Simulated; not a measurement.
# YCu: a listed cell, distorted in several ways

How do energy, forces, pressure and gap of YCu change under moves of single atoms, further strains and shifts, swapped elements, distortions that keep the symmetry? Each case is one self-consistent run.

Method: DFT PBE, scalar-relativistic, plane waves, PAW.

## 1. The structure to begin with

Symmetry: Pm-3m, No. 221, cubic system. Conventional cell: a = 3.458 Å, b = 3.458 Å, c = 3.458 Å, α = 90.00°, β = 90.00°, γ = 90.00°. Y (site symmetry m-3m) is surrounded by 8 Cu at 2.99 Å. Cu (site symmetry m-3m) is surrounded by 8 Y at 2.99 Å.

Coordinates:

```cif
data_structure
_symmetry_space_group_name_H-M 'P 1'
_symmetry_Int_Tables_number 1
_cell_length_a 3.4581
_cell_length_b 3.4581
_cell_length_c 3.4581
_cell_angle_alpha 90.000
_cell_angle_beta 90.000
_cell_angle_gamma 90.000
_cell_volume 41.35
loop_
_atom_site_label
_atom_site_type_symbol
_atom_site_fract_x
_atom_site_fract_y
_atom_site_fract_z
_atom_site_occupancy
Y1 Y 0.00000 0.00000 0.00000 1
Cu1 Cu 0.50000 0.50000 0.50000 1
```

The structure comes from the Materials Project (structure only).

## 2. A single atom displaced

The change: atom 2 (Cu) moved by 0.22 Å.

Input file input.yaml:

```yaml
crystal:
  lattice:
    - [3.45811539, 0.0, 0.0]
    - [0.0, 3.45811539, 0.0]
    - [0.0, 0.0, 3.45811539]
  atoms:
    - { symbol: "Y", position: [0.0, 0.0, 0.0] }
    - { symbol: Cu, position: [0.442014659, 0.5198200442, 0.4781354896] }
basis:
  ecutwfc: 420
kpoints:
  mp_grid: { grid: [10, 10, 10] }
hamiltonian:
  xc: pbe
scf:
  occupations: { method: gaussian, width: 0.1 }
output:
  forces: true
  stress: true
  eigenvalues: true
```

Standard output (excerpt; [...] marks lines left out):

```text
Warning: RAYON_NUM_THREADS=1 ignored (pool sized by the plan → 1); use --threads N
[...]
Pseudopotentials: kind: paw
Pseudopotential: Y, paw, valence charge 11, recommended cutoff 420 eV (normal), Y.paw
Pseudopotential: Cu, paw, valence charge 19, recommended cutoff 420 eV (normal), Cu.paw
Functional definition: PBE
[...]
Crystal: 2 atoms, lattice volume = 41.354 Å³
Basis set: ecut = 420 eV, 799 PW (Γ), exchange–correlation on 48×48×48 points (8 copies of the dense FFT grid, shifted against one another)
Bands: 19, of which v1, the nominal top of the filled ones, is band 15 counted from 1 (14 counted from 0)
Symmetry: 1 space group operations
Space group: P1 (ITA 1), of the structure as read, at distance tolerance 3.5e-5 Å
k-points: 504 of 1000 (time reversal used)
[...]
SCF iter   1: F=—  HF=-10474.273970 eV  |F-HF|=—  |Δ(HF+E_count)|=         —  Δρ=2.56e-3  dr2=1.58e-3  ethr=1.77e-3  ⟨swp⟩=5.7  Hψ=39958  notcnv=0
[...]
SCF iter   6: F=-10474.274615 eV  HF=-10474.274615 eV  |F-HF|=3.80e-9  |Δ(HF+E_count)|=   2.64e-7  Δρ=6.12e-6  dr2=9.98e-9  ethr=3.33e-10  ⟨swp⟩=5.1  Hψ=40162  notcnv=0
[...]
SCF converged after 6 iterations
Free energy (F): -10474.274615 eV
[...]
E sigma→0 (E₀):  -10474.272675 eV
Entropy (-TS):   -0.003881 eV (-1.941 meV/atom)
Fermi energy:    12.404243 eV
[...]
--- Forces (eV/Å), atoms counted from 1 ---
  atom   1  Y     -0.59049166     0.21472143    -0.23641714
  atom   2  Cu     0.59052115    -0.21472808     0.23642439
[...]
--- Stress (GPa, compression-positive) ---
        2.334064      -0.533431       0.587099
       -0.533431       2.703071      -0.217304
        0.587099      -0.217304       2.691096
  P = ⅓ Tr σ = 2.5761 GPa (25.761 kbar)
--- Band table (eV; the first three rows and the last of 504) ---
  k-point 0: bands = ["-100.4196", "-57.7902", "-57.7823", "-57.7695", "-30.1887", "-10.0138", "-10.0079", "-10.0070", "5.9450", "8.7700", "8.8287", "9.5001", "9.5458", "9.5462", "12.8036", "12.9312", "17.1408", "17.1471", "17.2060"]
[...]
```

Run time: 29 s. Hardware: 1 thread of an Arm CPU, shared host; peak memory 0.64 GiB.

Sizes of the forces (eV/Å): Y1 0.67, Cu2 0.67.

## 3. One element swapped, cell strained: Cu → V, first probe

What differs from the listed cell: V takes all sites of Cu, and lengths are scaled by 1.039 as a first guess of the size; strain xx, yy, zz, yz, xz, xy = +4.4, +4.4, +4.4, +0.0, +0.0, +0.0 %.

Input file input.yaml:

```yaml
crystal:
  lattice:
    - [3.7508971806, 0.0, 0.0]
    - [0.0, 3.7508971806, 0.0]
    - [0.0, 0.0, 3.7508971806]
  atoms:
    - { symbol: "Y", position: [0.0, 0.0, 0.0] }
    - { symbol: V, position: [0.5, 0.5, 0.5], spin: 2.0 }
basis:
  ecutwfc: 420
kpoints:
  mp_grid: { grid: [6, 6, 6] }
hamiltonian:
  xc: pbe
scf:
  occupations: { method: gaussian, width: 0.1 }
  lower_state_search: "off"
output:
  forces: true
  stress: true
  eigenvalues: true
  populations: true
magnetization:
  spin_polarized: true
```

Standard output:

```text
Warning: RAYON_NUM_THREADS=1 ignored (pool sized by the plan → 1); use --threads N
Engine: dft, aarch64-unknown-linux-gnu
[... 2 set-up lines as earlier in the session ...]
Pseudopotential: V, paw, valence charge 13, recommended cutoff 420 eV (normal), V.paw
[... 1 set-up line as earlier in the session ...]
  parameter kappa = 0.804
  parameter beta = 0.06672455060314922
  exchange = pbe_x(kappa = kappa, mu = beta*pi^2/3)
  correlation = pbe_c(beta = beta)
Crystal: 2 atoms, lattice volume = 52.772 Å³
Basis set: ecut = 420 eV, 1021 PW (Γ), exchange–correlation on 54×54×54 points (8 copies of the dense FFT grid, shifted against one another)
Bands: 17, of which v1, the nominal top of the filled ones, is band 12 counted from 1 (11 counted from 0)
Symmetry: 48 space group operations
Space group: Pm-3m (ITA 221), of the structure as read, at distance tolerance 3.8e-5 Å
Magnetic group: BNS 221.92 (UNI 1594), of the structure as read, at distance tolerance 3.8e-5 Å
k-points: 20 of 216
Non-local potential: Y, projectors of the file, l = 0: 3, l = 1: 2, l = 2: 2, l = 3: 1
Non-local potential: V, projectors of the file, l = 0: 3, l = 1: 2, l = 2: 3, l = 3: 1
PAW form: soft (Blöchl's): semilocal exchange-correlation on the pseudo side does not see the compensation charge
PAW one-centre angular grid: Y, 590 points (default); XC on 64 Gauss nodes
PAW one-centre angular grid: V, 590 points (default); XC on 64 Gauss nodes
Initial density: superposition of atomic densities (chi_scale 0.1, normalization cell)
Starting moments: Σ|m| = 2 μB on 1 of 2 sites
Initial wavefunctions: pseudopotential atomic-orbital guess
Functional: x = pbe(κ = 0.804, μ = 0.2195149727645171), c = pbe(β = 0.06672455060314922)
SCF iter   1: F=—  HF=-6759.803100 eV  |F-HF|=—  |Δ(HF+E_count)|=         —  Δρ=3.45e-2 (↑3.45e-2 ↓1.64e-2)  dr2=1.04e0  dr2_m=2.31e-1  M=3.102 μB ∫|m|=3.110 μB  β_m=1.00  ethr=3.10e-3  ⟨swp⟩=4.0  Hψ=2742  notcnv=0
preconditioner: auto → Kerker (q_TF=auto, 2.393 Å⁻¹)  [metal: Δε(μ)=0.007 eV  Ē_g=2.833 eV  σ=0.100 eV  W_gap=0.04  n_scr=18 (ndim 8)  ℏωp=14.5 eV  f_vac=0.000  D(μ)=4.04/eV (n_scr^D=32)]
spin=Collinear: Kerker preconditioning applied to the charge; magnetization (m = ρ↑ − ρ↓) channel mixes plain (no charge-response kernel on spin).
SCF iter   2: F=—  HF=-6759.983626 eV  |F-HF|=—  |Δ(HF+E_count)|=   1.81e-1  Δρ=1.19e-2 (↑1.19e-2 ↓7.65e-3)  dr2=1.85e-1  dr2_m=1.67e-2  M=3.477 μB ∫|m|=3.482 μB  β_m=1.00  ethr=3.10e-3  ⟨swp⟩=2.2  Hψ=1328  notcnv=0  defer=26
SCF iter   3: F=—  HF=-6760.034856 eV  |F-HF|=—  |Δ(HF+E_count)|=   5.12e-2  Δρ=9.50e-3 (↑9.50e-3 ↓5.89e-3)  dr2=1.35e-1  dr2_m=9.24e-3  M=3.696 μB ∫|m|=3.700 μB  β_m=1.00  ethr=7.70e-4  ⟨swp⟩=2.0  Hψ=840  notcnv=0  defer=26
SCF iter   4: F=—  HF=-6760.054811 eV  |F-HF|=—  |Δ(HF+E_count)|=   2.00e-2  Δρ=1.67e-2 (↑1.67e-2 ↓2.55e-3)  dr2=2.78e-1  dr2_m=2.84e-2  M=3.584 μB ∫|m|=3.588 μB  β_m=0.30  ethr=5.61e-4  ⟨swp⟩=2.1  Hψ=1115  notcnv=0  defer=24
SCF iter   5: F=—  HF=-6760.056792 eV  |F-HF|=—  |Δ(HF+E_count)|=   1.98e-3  Δρ=2.85e-3 (↑2.85e-3 ↓1.65e-3)  dr2=3.11e-3  dr2_m=1.75e-3  M=3.745 μB ∫|m|=3.749 μB  β_m=1.00  ethr=5.61e-4  ⟨swp⟩=2.0  Hψ=952  notcnv=0  defer=26
SCF iter   6: F=—  HF=-6760.067424 eV  |F-HF|=—  |Δ(HF+E_count)|=   1.06e-2  Δρ=6.84e-4 (↑6.84e-4 ↓5.78e-4)  dr2=5.65e-4  dr2_m=6.32e-5  M=3.773 μB ∫|m|=3.776 μB  β_m=1.00  ethr=1.29e-5  ⟨swp⟩=2.0  Hψ=899  notcnv=0  defer=26
SCF iter   7: F=—  HF=-6760.075368 eV  |F-HF|=—  |Δ(HF+E_count)|=   7.94e-3  Δρ=7.70e-4 (↑7.70e-4 ↓2.64e-4)  dr2=3.07e-4  dr2_m=1.11e-4  M=3.796 μB ∫|m|=3.799 μB  β_m=1.00  ethr=2.36e-6  ⟨swp⟩=2.2  Hψ=1124  notcnv=0  defer=26
SCF iter   8: F=—  HF=-6760.078944 eV  |F-HF|=—  |Δ(HF+E_count)|=   3.58e-3  Δρ=7.16e-4 (↑7.16e-4 ↓2.09e-4)  dr2=5.71e-4  dr2_m=4.07e-5  M=3.806 μB ∫|m|=3.809 μB  β_m=1.00  ethr=1.28e-6  ⟨swp⟩=1.8  Hψ=718  notcnv=0  defer=26
SCF iter   9: F=—  HF=-6760.080848 eV  |F-HF|=—  |Δ(HF+E_count)|=   1.90e-3  Δρ=8.03e-4 (↑8.03e-4 ↓4.63e-5)  dr2=4.76e-4  dr2_m=7.59e-5  M=3.803 μB ∫|m|=3.806 μB  β_m=0.30  ethr=1.28e-6  ⟨swp⟩=2.5  Hψ=942  notcnv=0  defer=26
Mixer restart at iter 9: flushing history
spin-set hold released at iteration 9 (site moments contracting): the magnetisation degrees of freedom join the quasi-Newton model from the next iteration; the mixer history was flushed
SCF iter  10: F=—  HF=-6760.081966 eV  |F-HF|=—  |Δ(HF+E_count)|=   1.12e-3  Δρ=2.50e-4 (↑2.50e-4 ↓8.40e-5)  dr2=5.56e-5  dr2_m=6.65e-6  M=3.809 μB ∫|m|=3.813 μB  β_m=0.53  ethr=1.28e-6  ⟨swp⟩=1.9  Hψ=759  notcnv=0  defer=26
SCF iter  11: F=—  HF=-6760.082842 eV  |F-HF|=—  |Δ(HF+E_count)|=   8.76e-4  Δρ=1.70e-4 (↑1.70e-4 ↓7.03e-5)  dr2=2.61e-5  dr2_m=2.35e-6  M=3.810 μB ∫|m|=3.813 μB  β_m=0.71  ethr=2.31e-7  ⟨swp⟩=2.0  Hψ=1142  notcnv=0  defer=24
SCF iter  12: F=—  HF=-6760.083131 eV  |F-HF|=—  |Δ(HF+E_count)|=   2.89e-4  Δρ=1.02e-4 (↑1.02e-4 ↓3.60e-5)  dr2=3.40e-6  dr2_m=1.95e-6  M=3.815 μB ∫|m|=3.818 μB  β_m=0.86  ethr=1.09e-7  ⟨swp⟩=2.1  Hψ=1135  notcnv=0  defer=24
SCF iter  13: F=—  HF=-6760.083131 eV  |F-HF|=—  |Δ(HF+E_count)|=   3.99e-7  Δρ=1.89e-5 (↑1.89e-5 ↓5.91e-6)  dr2=2.60e-7  dr2_m=4.17e-8  M=3.815 μB ∫|m|=3.818 μB  β_m=0.93  ethr=1.42e-8  ⟨swp⟩=2.0  Hψ=802  notcnv=0  defer=24
SCF iter  14: F=-6760.083131 eV  HF=-6760.083131 eV  |F-HF|=8.46e-9  |Δ(HF+E_count)|=   6.03e-8  Δρ=5.27e-6 (↑5.27e-6 ↓1.86e-6)  dr2=1.84e-8  dr2_m=3.90e-9  M=3.816 μB ∫|m|=3.819 μB  ethr=4.17e-10  ⟨swp⟩=5.2  Hψ=2199  notcnv=0
SCF 1 converged in 14 iterations: F = -6760.083131 eV  dr2 = 1.84e-8
SCF converged after 14 iterations
Magnetization: 3.8155 μB (13.9078 up, 10.0922 down)
Absolute magnetization: 3.8184 μB (∫|ρ↑−ρ↓|, with the PAW one-centre terms)
Spin contamination: 0.0391 ħ² per cell (⟨S²⟩ above its minimum at these occupations)
Per-site moments (μB) at R_I (Å): [(0.2686598313437601, 1.339953551220499), (2.8596125633044203, 1.339953551220499)]
Free energy (F): -6760.083131 eV
Harris-Foulkes:  -6760.083131 eV  (|F-HF|=8.46e-9)
Internal energy: -6760.072388 eV  (E = F + TS)
E sigma→0 (E₀):  -6760.077760 eV
Entropy (-TS):   -0.010743 eV (-5.372 meV/atom)
Fermi energy:    9.675851 eV
--- Per-component energies (eV) ---
  E_band       = -346.931138
  E_kinetic    = 635.146073
  E_local      = -1910.896938  (includes V_loc(G=0)·N_el)
  E_nonlocal   = 9.652598
  E_hartree    = 767.175694
  E_xc         = -300.507781
  E_vxc        = -359.989056  (∫ρ·V_xc dr)
  E_paw        = -3941.008908  (= ΣΔE_a)
  E_vpaw       = -255.201623  (= ΣTr[D̂ρ^β])
  E_aug_tail   = 0.000262  (compensation charges beyond the density's cutoff)
  E_ewald      = -2019.633387
  E_smearing   = -0.010743  (= −TS)
  E_closure    = -0.000000  (closes the sum)
  Σ components = -6760.083131   (vs F -6760.083131, Δ=0.00e0)
--- Forces (eV/Å), atoms counted from 1 ---
  atom   1  Y     -0.00000000     0.00000000    -0.00000000
  atom   2  V      0.00000000    -0.00000000     0.00000000
  max |Σ_I F_I| component: 7.30e-29 eV/Å
--- Stress (GPa, compression-positive) ---
       -5.028886       0.000000       0.000000
        0.000000      -5.028886       0.000000
        0.000000       0.000000      -5.028886
  P = ⅓ Tr σ = -5.0289 GPa (-50.289 kbar)
--- Band table (eV; the first three rows and the last of 40) ---
  k-point 0 ↑: bands = ["-54.9711", "-32.7398", "-28.8265", "-28.8265", "-28.8265", "-12.6548", "-12.6548", "-12.6548", "4.2180", "7.9467", "7.9467", "9.4414", "9.4414", "9.4414", "11.9064", "11.9064", "14.1651"]
  k-point 1 ↑: bands = ["-54.9710", "-32.7370", "-28.8291", "-28.8262", "-28.8262", "-12.7090", "-12.6509", "-12.6509", "4.5957", "8.0738", "8.1329", "9.4010", "9.4010", "9.5012", "11.6331", "11.8373", "12.9790"]
  k-point 2 ↑: bands = ["-54.9706", "-32.7313", "-28.8344", "-28.8256", "-28.8256", "-12.8154", "-12.6432", "-12.6432", "5.6302", "8.0219", "8.6303", "9.3343", "9.3343", "9.6288", "10.9520", "11.1230", "11.9198"]
  k-point 19 ↓: bands = ["-52.4954", "-32.5741", "-26.3813", "-26.3813", "-26.3813", "-12.6651", "-12.6651", "-12.6651", "9.5287", "9.5287", "9.5287", "10.7673", "10.7673", "10.7673", "12.3607", "12.3607", "14.8262"]
--- Löwdin populations: 2 sites ---
  site symbol       q [e]    m [muB]
     0      Y     11.1190     0.5222
     1      V     12.6405     3.1425
  spilling = 0.010023 (of n_electrons = 24.000000)
```

Run time: 3.7 s. Hardware: 1 thread of an Arm CPU, shared host; peak memory 0.3 GiB.

By site:

```
atom  moment in the atom's sphere (μB)  Löwdin electrons
  Y1                              0.27             11.12
  V2                              2.86             12.64
```

The Löwdin counts miss 0.24 of the 24 electrons, which the atomic orbitals do not span, so they are no charges.

(Continued in part 2 of 2.)
